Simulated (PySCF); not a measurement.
# UB2PLYP/STO-3G run of SiF3 (trifluorosilyl)

Aim: the energy change on altering one bond length of SiF3 (trifluorosilyl) at UB2PLYP/STO-3G, from 2 runs. 

The calculation is run with PySCF 2.14.0.

20 further runs of the same task are left out: 9 that didn't finish, 11 set aside as unsound or not needed.

### Step 1. Starting point

SiF3 has 4 atoms, charge 0, and is taken as a doublet. As SMILES, `F[Si](F)F`. The coordinates come from a GFN2-xTB relaxation.

Bond lengths: F1–Si2 1.590 Å, Si2–F3 1.590 Å, Si2–F4 1.590 Å. Angles: F1–Si2–F3 104.5°, F1–Si2–F4 104.3°, F3–Si2–F4 104.5°.

### Step 2. A single-point energy at UB2PLYP/STO-3G

Input file job.py:

```python
from pyscf import gto, dft, mp

mol = gto.M(
    atom=[
    ('F', (0.787890, -0.508980, 1.119030)),
    ('Si', (-0.325240, 0.244050, 0.268860)),
    ('F', (-0.962750, -0.889100, -0.646850)),
    ('F', (0.500100, 1.154030, -0.741040)),
],
    verbose=3,
    basis='sto-3g',
    max_memory=1860,
    spin=1,
)

mf = dft.UKS(mol)
mf.xc = '0.53*HF + 0.47*B88, 0.73*LYP'
mf.conv_tol = 1e-10
mf.grids.level = 5
mf.kernel()
if not mf.converged:
    mf = mf.newton().run(mf.mo_coeff, mf.mo_occ)

pt = mp.MP2(mf, frozen=8).run()
e_final = mf.e_tot + 0.27 * pt.e_corr
print('PT2 part  %.8f' % (0.27 * pt.e_corr))
print('E = %.10f Eh' % e_final)
```

Started as:

```console
OMP_NUM_THREADS=1 python job.py
```

Standard output:

```text
WARN: HOMO -0.20098353036972 >= LUMO -0.200983530369721

converged SCF energy = -580.817352136887  <S^2> = 0.7558129  2S+1 = 2.0058045
E(UMP2) = -580.932770959764  E_corr = -0.115418822876458
E(SCS-UMP2) = -580.931366859905  E_corr = -0.114014723018129
PT2 part  -0.03116308
E = -580.8485152191 Eh
```

Wall time 7.2 s (1 thread of Arm Neoverse V1, shared host); peak memory 0.23 GiB.

### Step 3. The distorted shape

Input file input.py:

```python
from pyscf import gto, dft, mp

mol = gto.Mole()
mol.atom = '''
F      2.791520    -1.864431     2.649333
Si    -0.325240     0.244050     0.268860
F     -0.962750    -0.889100    -0.646850
F      0.500100     1.154030    -0.741040
'''
mol.spin = 1
mol.basis = 'sto-3g'
mol.max_memory = 1860
mol.verbose = 4
mol.build()

mf = dft.UKS(mol)
mf.xc = '0.53*HF + 0.47*B88, 0.73*LYP'
mf.conv_tol = 1e-10
mf.grids.level = 5
mf.kernel()
if not mf.converged:
    mf = mf.newton().run(mf.mo_coeff, mf.mo_occ)

pt = mp.MP2(mf, frozen=8).run()
e_tot = mf.e_tot + 0.27 * pt.e_corr
print('PT2 part  %.8f' % (0.27 * pt.e_corr))
print('Final energy', e_tot)
```

Started as:

```console
OMP_NUM_THREADS=1 python input.py
```

Standard output:

```text
PySCF version 2.14.0

[INPUT] num. atoms = 4
[INPUT] num. electrons = 41
[INPUT] charge = 0
[INPUT] spin (= nelec alpha-beta = 2S) = 1
[INPUT] symmetry False subgroup None
[INPUT] Mole.unit = angstrom
[INPUT] Symbol           X                Y                Z      unit          X                Y                Z       unit  Magmom
[INPUT]  1 F      2.791520000000  -1.864431000000   2.649333000000 AA    5.275208271246  -3.523263968149   5.006513782772 Bohr   0.0
[INPUT]  2 Si    -0.325240000000   0.244050000000   0.268860000000 AA   -0.614614524754   0.461187660700   0.508071765851 Bohr   0.0
[INPUT]  3 F     -0.962750000000  -0.889100000000  -0.646850000000 AA   -1.819333826425  -1.680155497351  -1.222369343675 Bohr   0.0
[INPUT]  4 F      0.500100000000   1.154030000000  -0.741040000000 AA    0.945052034895   2.180800639532  -1.400362647348 Bohr   0.0

nuclear repulsion = 132.724062444708
number of shells = 14
number of NR pGTOs = 72
number of NR cGTOs = 24
basis = sto-3g
ecp = {}

******** <class 'pyscf.dft.uks.UKS'> ********
method = UKS
initial guess = minao
damping factor = 0
level_shift factor = 0
DIIS = <class 'pyscf.scf.diis.CDIIS'>
diis_start_cycle = 1
diis_space = 8
diis_damp = 0
SCF conv_tol = 1e-10
SCF conv_tol_grad = None
SCF max_cycles = 50
direct_scf = True
direct_scf_tol = 1e-13
number electrons alpha = 21  beta = 20
XC library pyscf.dft.libxc version 7.0.0
    S. Lehtola, C. Steigemann, M. J.T. Oliveira, and M. A.L. Marques.,  SoftwareX 7, 1–5 (2018)
XC functionals = 0.53*HF + 0.47*B88, 0.73*LYP
    A. D. Becke.,  Phys. Rev. A 38, 3098 (1988)
    C. Lee, W. Yang, and R. G. Parr.,  Phys. Rev. B 37, 785 (1988)
    B. Miehlich, A. Savin, H. Stoll, and H. Preuss.,  Chem. Phys. Lett. 157, 200 (1989)
radial grids:
    Treutler-Ahlrichs [JCP 102, 346 (1995); DOI:10.1063/1.469408] (M4) radial grids

[... 12 lines left out ...]
[... the frontier-level lines of each cycle are left out ...]
[... 15 lines left out ...]
[... 1 line left out ...]
[... 1 line left out ...]
[... 113 lines left out ...]
cycle= 33 E= -580.724949037064  delta_E= 4.8e-07  |g|= 3.69e-05  |ddm|= 0.0173
cycle= 34 E= -580.724950827796  delta_E= -1.79e-06  |g|= 1.76e-05  |ddm|= 0.0899
cycle= 35 E= -580.724951048349  delta_E= -2.21e-07  |g|= 8.85e-06  |ddm|= 0.0351
cycle= 36 E= -580.724951061524  delta_E= -1.32e-08  |g|= 5.32e-06  |ddm|= 0.00715
cycle= 37 E= -580.724951063089  delta_E= -1.56e-09  |g|= 3.5e-06  |ddm|= 0.00151
cycle= 38 E= -580.724951064212  delta_E= -1.12e-09  |g|= 3.19e-06  |ddm|= 0.0026
cycle= 39 E= -580.72495106414  delta_E= 7.17e-11  |g|= 3.01e-06  |ddm|= 0.00064
Extra cycle  E= -580.72495106418  delta_E= -3.94e-11  |g|= 2.99e-06  |ddm|= 9.42e-06
converged SCF energy = -580.72495106418  <S^2> = 0.75000003  2S+1 = 2

******** <class 'pyscf.mp.ump2.UMP2'> ********
nocc = (np.int64(13), np.int64(12)), nmo = (16, 16)
frozen orbitals 8
E(UMP2) = -580.84147601987  E_corr = -0.116524955690309
E(SCS-UMP2) = -580.840349243433  E_corr = -0.115398179252748
E_corr(same-spin) = -0.0281905010487963
E_corr(oppo-spin) = -0.0883344546415131
PT2 part  -0.03146174
Final energy -580.7564128022161
```

Wall time 17 s (1 thread of Arm Neoverse V1, shared host); peak memory 0.23 GiB.

### Step 4. Outcome

Level: UB2PLYP/STO-3G, 8 core orbitals frozen.

| quantity | value |
| --- | --- |
| first shape: total energy | -580.84852 Eh |
| first shape: dipole moment (SCF part) | 1.42 D |
| first shape: HOMO energy (SCF part's orbitals) (highest over α and β) | -4.47 eV |
| first shape: LUMO energy (SCF part's orbitals) (lowest over α and β) | 2.21 eV |
| first shape: ⟨S²⟩ | 0.756 |
| distorted shape: total energy | -580.75641 Eh |
| distorted shape: dipole moment (SCF part) | 0.29 D |
| distorted shape: HOMO energy (SCF part's orbitals) (highest over α and β) | -4.45 eV |
| distorted shape: LUMO energy (SCF part's orbitals) (lowest over α and β) | 4.03 eV |
| distorted shape: ⟨S²⟩ | 0.750 |
| energy change with the F1–Si2 bond stretched from 1.590 to 4.453 Å | 2.506 eV |

In words: With the F1–Si2 bond stretched from 1.590 to 4.453 Å the energy rises by 2.51 eV (58 kcal/mol). The first shape isn't relaxed at this level, so the change isn't measured from a minimum. The minimal basis adds a large error of its own. Mulliken charges (distorted shape) run from -0.29 on F3 to +0.58 on Si2.
